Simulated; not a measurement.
# CsSmF4: what a guessed cell relaxes into, part 2 of 4

The task: take a trial cell of CsSmF4 to zero force and stress.

DFT PBE, scalar-relativistic, plane waves, PAW; 4f electrons in the core of a trivalent norm-conserving potential.

**3. A loose first relaxation**

Input file input.yaml:

```yaml
crystal:
  lattice:
    - [0.0, 3.96995683, 3.96995683]
    - [3.96995683, 0.0, 3.96995683]
    - [3.96995683, 3.96995683, 0.0]
  atoms:
    - { symbol: Cs, position: [0.0, 0.0, 0.0] }
    - { symbol: Sm, position: [0.75, 0.75, 0.75] }
    - { symbol: F, position: [0.86860982, 0.37713006, 0.37713006] }
    - { symbol: F, position: [0.37713006, 0.37713006, 0.37713006] }
    - { symbol: F, position: [0.37713006, 0.86860982, 0.37713006] }
    - { symbol: F, position: [0.37713006, 0.37713006, 0.86860982] }
basis:
  ecutwfc: 690
kpoints:
  mp_grid: { grid: [4, 4, 4] }
hamiltonian:
  xc: pbe
  pseudopotentials:
    kind: paw
    paw: { Sm: "pseudopotentials/pbe/nc/lanthanide_3plus/Sm.nc.paw" }
scf:
  occupations: { method: gaussian, width: 0.1 }
  lower_state_search: "off"
output:
  forces: true
  stress: true
  eigenvalues: true
relax:
  adjacent_minimum: "off"
  f_tol: 0.04
  max_steps: 70
  cell: { stress_tol: 0.4 }
```

Run with:

```console
> dft run input.yaml --threads 1 --pin off --max-ram 2560MiB --backend cpu --events-out ev --progress --plain --runs-dir out
```

What it wrote:

```text
Warning: RAYON_NUM_THREADS=1 ignored (pool sized by the plan → 1); use --threads N
Sm: read from a norm-conserving record beside PAW files; such a site has no one-centre terms, and under a hybrid no exact exchange with its core (scaled_semilocal), whatever hamiltonian.pseudopotentials.frozen_core_exchange says
Engine: dft, x86_64-unknown-linux-gnu
Pseudopotentials: kind: paw
Pseudopotential: Cs, paw, valence charge 9, recommended cutoff 420 eV (normal), Cs.paw
Pseudopotential: Sm, nc, valence charge 11, recommended cutoff 680.284656 eV (normal), <dir>
Pseudopotential: F, paw, valence charge 7, recommended cutoff 420 eV (normal), F.paw
Functional definition: PBE
  parameter kappa = 0.804
  parameter beta = 0.06672455060314922
  exchange = pbe_x(kappa = kappa, mu = beta*pi^2/3)
  correlation = pbe_c(beta = beta)
Crystal: 6 atoms, lattice volume = 125.137 Å³
Basis set: ecut = 690 eV, 5065 PW (Γ), exchange–correlation on 100×100×100 points (8 copies of the dense FFT grid, shifted against one another)
Bands: 30, of which v1, the nominal top of the filled ones, is band 24 counted from 1 (23 counted from 0)
Symmetry: 24 space group operations
Space group: F-43m (ITA 216), of the structure as read, at distance tolerance 5.0e-5 Å
k-points: 8 of 64 (time reversal used)
Non-local potential: Cs, projectors of the file, l = 0: 3, l = 1: 2, l = 2: 2, l = 3: 2
Non-local potential: Sm, projectors of the file, l = 0: 2, l = 1: 2, l = 2: 2, l = 3: 1
Non-local potential: F, projectors of the file, l = 0: 2, l = 1: 2, l = 2: 1
PAW form: soft (Blöchl's): semilocal exchange-correlation on the pseudo side does not see the compensation charge
PAW one-centre angular grid: Cs, 194 points (default); XC on 64 Gauss nodes
PAW one-centre angular grid: F, 110 points (default); XC on 64 Gauss nodes
Initial density: superposition of atomic densities (chi_scale 0.1, normalization cell, long waves kept (reshape's long-wave potential 0.01 eV rms))
Initial wavefunctions: pseudopotential atomic-orbital guess
Functional: x = pbe(κ = 0.804, μ = 0.2195149727645171), c = pbe(β = 0.06672455060314922)
SCF iter   1: F=—  HF=-10012.879624 eV  |F-HF|=—  |Δ(HF+E_count)|=         —  Δρ=4.28e-1  dr2=3.81e2  ethr=3.10e-3  ⟨swp⟩=6.2  Hψ=1100  notcnv=0
preconditioner: auto → Kerker (q_TF=auto, 2.326 Å⁻¹)  [metal: Δε(μ)=0.036 eV  Ē_g=7.473 eV  σ=0.100 eV  W_gap=0.20  n_scr=26 (ndim 8)  ℏωp=20.5 eV  f_vac=0.000  D(μ)=13.60/eV (n_scr^D=168)]
SCF iter   2: F=—  HF=-9996.708877 eV  |F-HF|=—  |Δ(HF+E_count)|=    1.62e1  Δρ=6.72e-2  dr2=7.32e0  ethr=3.10e-3  ⟨swp⟩=4.9  Hψ=750  notcnv=0
preconditioner: auto → Resta (q_TF=auto, 2.326 Å⁻¹)  ε∞=4.2  [insulator: Δε(μ)=3.158 eV  Ē_g=12.358 eV  σ=0.100 eV  W_gap=1.00  n_scr=26 (ndim 8)  ℏωp=22.0 eV  f_vac=0.000  D(μ)=0.00/eV (n_scr^D=0)  ε∞_Penn≈4.2]
SCF iter   3: F=—  HF=-9995.426315 eV  |F-HF|=—  |Δ(HF+E_count)|=    1.28e0  Δρ=4.70e-2  dr2=4.53e0  ethr=3.10e-3  ⟨swp⟩=2.9  Hψ=445  notcnv=0  defer=8
SCF iter   4: F=—  HF=-9993.875951 eV  |F-HF|=—  |Δ(HF+E_count)|=    1.55e0  Δρ=1.59e-2  dr2=7.08e-1  ethr=3.10e-3  ⟨swp⟩=3.9  Hψ=552  notcnv=0  defer=7
SCF iter   5: F=—  HF=-9993.746888 eV  |F-HF|=—  |Δ(HF+E_count)|=   1.29e-1  Δρ=8.80e-3  dr2=1.96e-1  ethr=1.47e-3  ⟨swp⟩=3.1  Hψ=343  notcnv=0  defer=9
SCF iter   6: F=—  HF=-9993.709655 eV  |F-HF|=—  |Δ(HF+E_count)|=   3.72e-2  Δρ=4.26e-3  dr2=4.46e-2  ethr=4.08e-4  ⟨swp⟩=2.0  Hψ=389  notcnv=0  defer=9
SCF iter   7: F=—  HF=-9993.698867 eV  |F-HF|=—  |Δ(HF+E_count)|=   1.08e-2  Δρ=2.80e-4  dr2=1.04e-4  ethr=9.30e-5  ⟨swp⟩=2.0  Hψ=346  notcnv=0  defer=9
SCF iter   8: F=—  HF=-9993.698865 eV  |F-HF|=—  |Δ(HF+E_count)|=   1.70e-6  Δρ=5.41e-5  dr2=3.79e-6  ethr=2.16e-7  ⟨swp⟩=2.1  Hψ=413  notcnv=0  defer=9
SCF iter   9: F=—  HF=-9993.698781 eV  |F-HF|=—  |Δ(HF+E_count)|=   8.40e-5  Δρ=7.55e-5  dr2=1.57e-5  ethr=7.89e-9  ⟨swp⟩=2.0  Hψ=428  notcnv=0  defer=9
SCF iter  10: F=-9993.698778 eV  HF=-9993.698778 eV  |F-HF|=6.09e-8  |Δ(HF+E_count)|=   3.51e-6  Δρ=5.01e-6  dr2=7.94e-8  ethr=2.08e-10  ⟨swp⟩=12.1  Hψ=1582  notcnv=0
SCF 1 converged in 10 iterations: F = -9993.698778 eV  dr2 = 7.94e-8
relax step   1: F+E_penalty+E_count = -9993.69877772 eV  Δ(F+E_penalty+E_count) = +0.000e0 eV  max|allowed force component| = 1.039e-2 eV/Å  Δτ_max = 0.0000 Å  P = -11.368 GPa  Ω = 125.137 Å³  (10 SCF iters, dr2 threshold 1.00e-7 eV, accepted)
Crystal: 6 atoms, lattice volume = 107.714 Å³
Basis set: ecut = 690 eV, 4477 PW (Γ), exchange–correlation on 100×100×100 points (8 copies of the dense FFT grid, shifted against one another)
Initial density: handed on by an earlier stage of this run
Initial wavefunctions: those handed on with the density
iter 1 solved again at ethr=1.61e-3 eV; its pass at ethr=3.10e-3 eV (dr2=7.74e-1 eV) is discarded
SCF iter   1: F=—  HF=-9995.005445 eV  |F-HF|=—  |Δ(HF+E_count)|=         —  Δρ=2.18e-2  dr2=7.74e-1  ethr=1.61e-3  ⟨swp⟩=1.0  Hψ=1440  notcnv=0
preconditioner: auto → Resta (q_TF=auto, 2.384 Å⁻¹)  ε∞=5.6  [insulator: Δε(μ)=0.916 eV  Ē_g=11.348 eV  σ=0.100 eV  W_gap=1.00  n_scr=26 (ndim 8)  ℏωp=24.3 eV  f_vac=0.000  D(μ)=0.00/eV (n_scr^D=0)  ε∞_Penn≈5.6]
SCF iter   2: F=—  HF=-9994.876145 eV  |F-HF|=—  |Δ(HF+E_count)|=   1.29e-1  Δρ=5.45e-3  dr2=7.70e-2  ethr=1.61e-3  ⟨swp⟩=2.1  Hψ=289  notcnv=0
SCF iter   3: F=—  HF=-9994.862024 eV  |F-HF|=—  |Δ(HF+E_count)|=   1.41e-2  Δρ=2.05e-3  dr2=6.52e-3  ethr=1.60e-4  ⟨swp⟩=1.9  Hψ=278  notcnv=0
SCF iter   4: F=—  HF=-9994.860039 eV  |F-HF|=—  |Δ(HF+E_count)|=   1.98e-3  Δρ=6.19e-4  dr2=2.62e-4  ethr=1.36e-5  ⟨swp⟩=2.2  Hψ=398  notcnv=0
SCF iter   5: F=—  HF=-9994.859975 eV  |F-HF|=—  |Δ(HF+E_count)|=   6.42e-5  Δρ=3.43e-4  dr2=6.39e-5  ethr=5.46e-7  ⟨swp⟩=2.0  Hψ=402  notcnv=0
SCF iter   6: F=—  HF=-9994.859955 eV  |F-HF|=—  |Δ(HF+E_count)|=   2.00e-5  Δρ=3.74e-5  dr2=8.40e-7  ethr=1.33e-7  ⟨swp⟩=2.0  Hψ=394  notcnv=0
SCF iter   7: F=-9994.859955 eV  HF=-9994.859955 eV  |F-HF|=1.12e-8  |Δ(HF+E_count)|=   2.21e-7  Δρ=6.22e-6  dr2=4.13e-8  ethr=1.25e-9  ⟨swp⟩=7.0  Hψ=1121  notcnv=0
SCF 2 converged in 7 iterations: F = -9994.859955 eV  dr2 = 4.13e-8
relax step   2: F+E_penalty+E_count = -9994.85995514 eV  Δ(F+E_penalty+E_count) = -1.161e0 eV  max|allowed force component| = 7.821e-3 eV/Å  Δτ_max = 0.0018 Å  P = -9.441 GPa  Ω = 107.714 Å³  energy of the carried Pulay correction = +3.802e-4 eV  (7 SCF iters, dr2 threshold 6.00e-7 eV, accepted)
Crystal: 6 atoms, lattice volume = 91.961 Å³
Basis set: ecut = 690 eV, 3767 PW (Γ), exchange–correlation on 100×100×100 points (8 copies of the dense FFT grid, shifted against one another)
iter 1 solved again at ethr=1.39e-3 eV; its pass at ethr=3.10e-3 eV (dr2=6.67e-1 eV) is discarded
SCF iter   1: F=—  HF=-9995.682588 eV  |F-HF|=—  |Δ(HF+E_count)|=         —  Δρ=2.13e-2  dr2=6.67e-1  ethr=1.39e-3  ⟨swp⟩=1.2  Hψ=1493  notcnv=0
preconditioner: auto → none  [insulator: Δε(μ)=1.290 eV  Ē_g=12.169 eV  σ=0.100 eV  W_gap=1.00  n_scr=14 (ndim 8)  ℏωp=26.3 eV  f_vac=0.000  D(μ)=0.00/eV (n_scr^D=0)  ε∞_Penn≈5.7]
SCF iter   2: F=—  HF=-9995.531289 eV  |F-HF|=—  |Δ(HF+E_count)|=   1.51e-1  Δρ=4.81e-3  dr2=1.35e-2  ethr=1.39e-3  ⟨swp⟩=3.1  Hψ=441  notcnv=0
SCF iter   3: F=—  HF=-9995.527092 eV  |F-HF|=—  |Δ(HF+E_count)|=   4.20e-3  Δρ=1.68e-3  dr2=1.73e-3  ethr=2.81e-5  ⟨swp⟩=2.9  Hψ=446  notcnv=0
SCF iter   4: F=—  HF=-9995.526744 eV  |F-HF|=—  |Δ(HF+E_count)|=   3.48e-4  Δρ=3.06e-4  dr2=4.63e-5  ethr=3.61e-6  ⟨swp⟩=2.1  Hψ=386  notcnv=0
SCF iter   5: F=—  HF=-9995.526688 eV  |F-HF|=—  |Δ(HF+E_count)|=   5.53e-5  Δρ=7.76e-5  dr2=2.12e-6  ethr=9.64e-8  ⟨swp⟩=2.2  Hψ=424  notcnv=0
SCF iter   6: F=-9995.526691 eV  HF=-9995.526691 eV  |F-HF|=1.60e-7  |Δ(HF+E_count)|=   2.57e-6  Δρ=1.86e-5  dr2=3.09e-7  ethr=1.25e-9  ⟨swp⟩=7.6  Hψ=1198  notcnv=0
SCF 3 converged in 6 iterations: F = -9995.526691 eV  dr2 = 3.09e-7
relax step   3: F+E_penalty+E_count = -9995.52669082 eV  Δ(F+E_penalty+E_count) = -6.667e-1 eV  max|allowed force component| = 1.267e-2 eV/Å  Δτ_max = 0.0083 Å  P = -2.927 GPa  Ω = 91.961 Å³  energy of the carried Pulay correction = +7.767e-4 eV  (6 SCF iters, dr2 threshold 6.00e-7 eV, accepted)
Crystal: 6 atoms, lattice volume = 86.307 Å³
Basis set: ecut = 690 eV, 3527 PW (Γ), exchange–correlation on 100×100×100 points (8 copies of the dense FFT grid, shifted against one another)
iter 1 solved again at ethr=1.97e-4 eV; its pass at ethr=3.10e-3 eV (dr2=9.44e-2 eV) is discarded
SCF iter   1: F=—  HF=-9995.578696 eV  |F-HF|=—  |Δ(HF+E_count)|=         —  Δρ=7.95e-3  dr2=9.43e-2  ethr=1.97e-4  ⟨swp⟩=2.0  Hψ=1305  notcnv=0
preconditioner: auto → none  [insulator: Δε(μ)=1.821 eV  Ē_g=12.789 eV  σ=0.100 eV  W_gap=1.00  n_scr=14 (ndim 8)  ℏωp=27.1 eV  f_vac=0.000  D(μ)=0.00/eV (n_scr^D=0)  ε∞_Penn≈5.5]
SCF iter   2: F=—  HF=-9995.553478 eV  |F-HF|=—  |Δ(HF+E_count)|=   2.52e-2  Δρ=2.35e-3  dr2=2.51e-3  ethr=1.96e-4  ⟨swp⟩=2.2  Hψ=392  notcnv=0
SCF iter   3: F=—  HF=-9995.552653 eV  |F-HF|=—  |Δ(HF+E_count)|=   8.25e-4  Δρ=6.82e-4  dr2=2.81e-4  ethr=5.23e-6  ⟨swp⟩=2.6  Hψ=421  notcnv=0
SCF iter   4: F=—  HF=-9995.552538 eV  |F-HF|=—  |Δ(HF+E_count)|=   1.15e-4  Δρ=2.47e-4  dr2=2.83e-5  ethr=5.85e-7  ⟨swp⟩=3.0  Hψ=454  notcnv=0
SCF iter   5: F=—  HF=-9995.552536 eV  |F-HF|=—  |Δ(HF+E_count)|=   1.59e-6  Δρ=4.92e-5  dr2=9.05e-7  ethr=5.89e-8  ⟨swp⟩=2.0  Hψ=353  notcnv=0
SCF iter   6: F=-9995.552537 eV  HF=-9995.552537 eV  |F-HF|=1.69e-8  |Δ(HF+E_count)|=   5.18e-7  Δρ=9.93e-6  dr2=5.01e-8  ethr=1.25e-9  ⟨swp⟩=7.0  Hψ=1127  notcnv=0
SCF 4 converged in 6 iterations: F = -9995.552537 eV  dr2 = 5.01e-8
relax step   4: F+E_penalty+E_count = -9995.55253686 eV  Δ(F+E_penalty+E_count) = -2.585e-2 eV  max|allowed force component| = 2.724e-2 eV/Å  Δτ_max = 0.0031 Å  P = +1.758 GPa  Ω = 86.307 Å³  energy of the carried Pulay correction = +9.334e-4 eV  (6 SCF iters, dr2 threshold 6.00e-7 eV, accepted)
Crystal: 6 atoms, lattice volume = 88.333 Å³
Basis set: ecut = 690 eV, 3695 PW (Γ), exchange–correlation on 100×100×100 points (8 copies of the dense FFT grid, shifted against one another)
iter 1 solved again at ethr=2.65e-5 eV; its pass at ethr=3.10e-3 eV (dr2=1.27e-2 eV) is discarded
SCF iter   1: F=—  HF=-9995.566476 eV  |F-HF|=—  |Δ(HF+E_count)|=         —  Δρ=2.90e-3  dr2=1.28e-2  ethr=2.65e-5  ⟨swp⟩=2.1  Hψ=1364  notcnv=0
preconditioner: auto → none  [insulator: Δε(μ)=2.150 eV  Ē_g=12.889 eV  σ=0.100 eV  W_gap=1.00  n_scr=14 (ndim 8)  ℏωp=26.8 eV  f_vac=0.000  D(μ)=0.00/eV (n_scr^D=0)  ε∞_Penn≈5.3]
SCF iter   2: F=—  HF=-9995.562880 eV  |F-HF|=—  |Δ(HF+E_count)|=   3.60e-3  Δρ=9.77e-4  dr2=4.20e-4  ethr=2.65e-5  ⟨swp⟩=2.6  Hψ=387  notcnv=0
SCF iter   3: F=—  HF=-9995.562685 eV  |F-HF|=—  |Δ(HF+E_count)|=   1.95e-4  Δρ=2.66e-4  dr2=4.10e-5  ethr=8.75e-7  ⟨swp⟩=2.4  Hψ=414  notcnv=0
SCF iter   4: F=—  HF=-9995.562681 eV  |F-HF|=—  |Δ(HF+E_count)|=   3.70e-6  Δρ=1.26e-4  dr2=7.52e-6  ethr=8.54e-8  ⟨swp⟩=3.0  Hψ=409  notcnv=0
iter 5 did not close the SCF: its close was put off for the readings that it lacked (scf_convergence_deferred on its scf_iter line)
SCF iter   5: F=-9995.562680 eV  HF=-9995.562680 eV  |F-HF|=2.14e-8  |Δ(HF+E_count)|=   8.84e-7  Δρ=2.94e-5  dr2=3.54e-7  ethr=1.57e-8  ⟨swp⟩=2.0  Hψ=360  notcnv=0
SCF iter   6: F=-9995.562680 eV  HF=-9995.562680 eV  |F-HF|=4.17e-10  |Δ(HF+E_count)|=   5.12e-8  Δρ=4.47e-6  dr2=8.08e-9  ethr=7.37e-10  ⟨swp⟩=4.5  Hψ=1051  notcnv=0
SCF 5 converged in 6 iterations: F = -9995.562680 eV  dr2 = 8.08e-9
relax step   5: F+E_penalty+E_count = -9995.56268037 eV  Δ(F+E_penalty+E_count) = -1.014e-2 eV  max|allowed force component| = 8.406e-3 eV/Å  Δτ_max = 0.0036 Å  P = -0.133 GPa  Ω = 88.333 Å³  energy of the carried Pulay correction = +8.763e-4 eV  (6 SCF iters, dr2 threshold 6.00e-7 eV, accepted)
Basis set: ecut = 690 eV, 3695 PW (Γ), exchange–correlation on 90×90×90 points (8 copies of the dense FFT grid, shifted against one another)
Initial wavefunctions: pseudopotential atomic-orbital guess (no wavefunctions were taken with the density)
iter 1 solved again at ethr=1.38e-6 eV; its pass at ethr=3.10e-3 eV (dr2=6.63e-4 eV) is discarded
SCF iter   1: F=—  HF=-9995.558651 eV  |F-HF|=—  |Δ(HF+E_count)|=         —  Δρ=3.87e-4  dr2=7.91e-6  ethr=1.38e-6  ⟨swp⟩=4.1  Hψ=1870  notcnv=0
preconditioner: auto → none  [insulator: Δε(μ)=2.044 eV  Ē_g=12.822 eV  σ=0.100 eV  W_gap=1.00  n_scr=14 (ndim 8)  ℏωp=26.8 eV  f_vac=0.000  D(μ)=0.00/eV (n_scr^D=0)  ε∞_Penn≈5.4]
SCF iter   2: F=—  HF=-9995.558707 eV  |F-HF|=—  |Δ(HF+E_count)|=   5.54e-5  Δρ=1.94e-4  dr2=1.96e-6  ethr=1.65e-8  ⟨swp⟩=3.1  Hψ=461  notcnv=0
SCF iter   3: F=—  HF=-9995.558797 eV  |F-HF|=—  |Δ(HF+E_count)|=   9.07e-5  Δρ=5.62e-6  dr2=9.36e-9  ethr=4.08e-9  ⟨swp⟩=2.1  Hψ=401  notcnv=0
iter 4 did not close the SCF: its close was put off for the readings that it lacked (scf_convergence_deferred on its scf_iter line)
SCF iter   4: F=-9995.558797 eV  HF=-9995.558797 eV  |F-HF|=2.05e-9  |Δ(HF+E_count)|=   2.58e-9  Δρ=1.93e-6  dr2=2.98e-9  ethr=1.95e-11  ⟨swp⟩=2.8  Hψ=450  notcnv=0
iter 5 did not close the SCF: its close was put off for the readings that it lacked (scf_convergence_deferred on its scf_iter line)
SCF iter   5: F=-9995.558797 eV  HF=-9995.558797 eV  |F-HF|=1.95e-10  |Δ(HF+E_count)|=  1.69e-10  Δρ=5.90e-7  dr2=3.04e-10  ethr=6.21e-12  ⟨swp⟩=2.6  Hψ=420  notcnv=0
SCF iter   6: F=-9995.558797 eV  HF=-9995.558797 eV  |F-HF|=1.64e-11  |Δ(HF+E_count)|=  7.28e-12  Δρ=1.53e-7  dr2=1.78e-11  ethr=1.00e-12  ⟨swp⟩=3.1  Hψ=759  notcnv=0
SCF 6 converged in 6 iterations: F = -9995.558797 eV  dr2 = 1.78e-11
relax step   6: F+E_penalty+E_count = -9995.55879749 eV  Δ(F+E_penalty+E_count) = +3.883e-3 eV  max|allowed force component| = 8.503e-3 eV/Å  Δτ_max = 0.0000 Å  P = -0.112 GPa  Ω = 88.333 Å³  stress off target by 1.12e-1 GPa  SCF on the basis re-selected at this cell (its energy is not comparable with the rows above)  (6 SCF iters)
basis re-selected at this cell: Δ(F+E_penalty+E_count) = +3.883e-3 eV, ΔP = +0.020 GPa vs the last step (what re-selecting the basis moved, of the pressure what is left beyond the Pulay correction that the steps carried, after the strain that the cell walked since its last selection, with what the two solves' SCF thresholds leave and, on support functions, any second-order correction that the steps lacked; it is no measure of the basis error at this ecutwfc). The dense FFT grid was sized anew with the basis: this SCF ran on 45×45×45 points, the steps before it on 50×50×50, so part of this shift can come from that change (see relax.cell in the input reference). This SCF's stress stands 1.12e-1 GPa from its target on what of the cell is left free (relax.cell.stress_tol is 4.00e-1 GPa) and its largest allowed force component is 8.50e-3 eV/Å (relax.f_tol is 4.00e-2 eV/Å): within both
SCF converged after 6 iterations
Free energy (F): -9995.558797 eV
Harris-Foulkes:  -9995.558797 eV  (|F-HF|=1.64e-11)
Internal energy: -9995.558797 eV  (E = F + TS)
E sigma→0 (E₀):  -9995.558797 eV
Fermi energy:    9.743474 eV
--- Per-component energies (eV) ---
  E_band       = -105.292874
  E_kinetic    = 1221.533923
  E_local      = -2565.929786  (includes V_loc(G=0)·N_el)
  E_nonlocal   = 357.546357
  E_hartree    = 944.307360
  E_xc         = -766.066349
  E_vxc        = -723.785301  (∫ρ·V_xc dr)
  E_paw        = -5867.602176  (= ΣΔE_a)
  E_vpaw       = -283.273672  (= ΣTr[D̂ρ^β])
  E_aug_tail   = 0.000675  (compensation charges beyond the density's cutoff)
  E_ewald      = -3319.348802
  E_smearing   = -0.000000  (= −TS)
  E_closure    = 0.000000  (closes the sum)
  Σ components = -9995.558797   (vs F -9995.558797, Δ=0.00e0)
--- Forces (eV/Å), atoms counted from 1 ---
  atom   1  Cs     0.00000000    -0.00000000    -0.00000000
  atom   2  Sm    -0.00000000    -0.00000000    -0.00000000
  atom   3  F      0.00850254    -0.00850254    -0.00850254
  atom   4  F      0.00850254     0.00850254     0.00850254
  atom   5  F     -0.00850254     0.00850254    -0.00850254
  atom   6  F     -0.00850254    -0.00850254     0.00850254
  max |Σ_I F_I| component: 1.56e-17 eV/Å
--- Stress (GPa, compression-positive) ---
       -0.112499       0.000000       0.000000
        0.000000      -0.112499      -0.000000
        0.000000      -0.000000      -0.112499
  P = ⅓ Tr σ = -0.1125 GPa (-1.125 kbar)
--- Band table (eV; the first three rows and the last of 8) ---
  k-point 0: bands = ["-33.9840", "-13.2874", "-13.2051", "-13.2051", "-13.2051", "-11.8258", "-11.4797", "-11.4797", "-11.4797", "0.0936", "0.0936", "0.0936", "4.8618", "4.9490", "4.9490", "5.5823", "5.5823", "5.5823", "7.5501", "7.5501", "7.5501", "8.7235", "8.7235", "8.7235", "11.9726", "11.9726", "11.9726", "12.2364", "12.2364", "12.6971"]
  k-point 1: bands = ["-33.9830", "-13.6834", "-13.2099", "-13.2099", "-12.6657", "-11.9382", "-11.5408", "-11.4843", "-11.4843", "0.1216", "0.1216", "0.3411", "5.0487", "5.2718", "5.2718", "5.4101", "5.7384", "5.7384", "7.1637", "7.1637", "7.5592", "8.0978", "8.6583", "8.6583", "11.5966", "11.5966", "11.7302", "12.3481", "12.3481", "13.6731"]
  k-point 2: bands = ["-33.9820", "-13.8167", "-13.2146", "-13.2146", "-12.4338", "-12.0063", "-11.5910", "-11.4892", "-11.4892", "0.1605", "0.1605", "0.4525", "5.2064", "5.4584", "5.4584", "5.9856", "6.1974", "6.1974", "6.6416", "6.6416", "7.2586", "7.5683", "8.5978", "8.5978", "10.8909", "11.5786", "11.5786", "12.0160", "12.0160", "13.7897"]
  k-point 7: bands = ["-33.9814", "-13.7498", "-13.3912", "-13.2909", "-12.0931", "-11.9397", "-11.8920", "-11.5066", "-11.4168", "0.0494", "0.3322", "0.5349", "5.6206", "5.6357", "5.6947", "6.0059", "6.0122", "6.4862", "6.6717", "6.7429", "7.1133", "7.1208", "8.3930", "8.3952", "10.7668", "10.8303", "11.6485", "11.9049", "12.0588", "13.8323"]
--- Relaxed structure (5 steps of the walk, 5 accepted, 1 SCFs on fresh bases) ---
  F+E_penalty+E_count = -9995.55879749 eV   max|allowed force component| = 8.503e-3 eV/Å   (the final SCF, on the basis selected at the relaxed cell)
  cell:  # Å, volume = 88.3329 Å³
    - [1.3184275135117337e-33, 3.5347945826440164, 3.5347945826440164]
    - [3.5347945826440164, 5.795985687418728e-34, 3.5347945826440164]
    - [3.5347945826440164, 3.5347945826440164, -2.2674405546385374e-33]
  atoms:
    - { symbol: Cs, position: [-2.731017537249973e-20, 5.462035074499854e-20, 5.462035074499905e-20] }
    - { symbol: Sm, position: [0.75, 0.75, 0.75] }
    - { symbol: F, position: [0.8709072403125733, 0.37636425322914224, 0.37636425322914224] }
    - { symbol: F, position: [0.37636425322914224, 0.37636425322914224, 0.37636425322914224] }
    - { symbol: F, position: [0.37636425322914224, 0.8709072403125733, 0.37636425322914224] }
    - { symbol: F, position: [0.37636425322914224, 0.37636425322914224, 0.8709072403125733] }
```

Run time: 67 s. Hardware: 1 thread of Intel Xeon at 2.50GHz (Skylake/Cascade Lake), shared host; peak memory 0.45 GiB.

Step by step:

```csv
step,E - E(step 1) (eV/cell),largest force component (eV/Å),pressure (GPa),volume (Å³)
1,0.0000,0.0104,-11.37,125.14
2,-1.1612,0.0078,-9.44,107.71
3,-1.8279,0.0127,-2.93,91.96
4,-1.8538,0.0272,1.76,86.31
5,-1.8639,0.0084,-0.13,88.33
6,-1.8600,0.0085,-0.11,88.33
```

Step 1 is the start. Step 6 repeats the geometry before it on a plane-wave basis chosen anew for that cell, so its energy need not be comparable with the rows above.

Lengths and angles in the start's conventional setting:

|  | before | after | change |
| --- | --- | --- | --- |
| a (Å) | 7.940 | 7.070 | -11.0 % |
| b (Å) | 7.940 | 7.070 | -11.0 % |
| c (Å) | 7.940 | 7.070 | -11.0 % |
| volume (Å³/atom) | 20.86 | 14.72 | -29.4 % |
| shortest distance (Å) | 2.759 | 2.472 | -10.4 % |
| space group (0.01 Å) | F-43m | F-43m | same |

Forces and stress were held to the start's 24 operations: a distortion of lower symmetry was not tested.

(Part 2 of 4 ends here.)
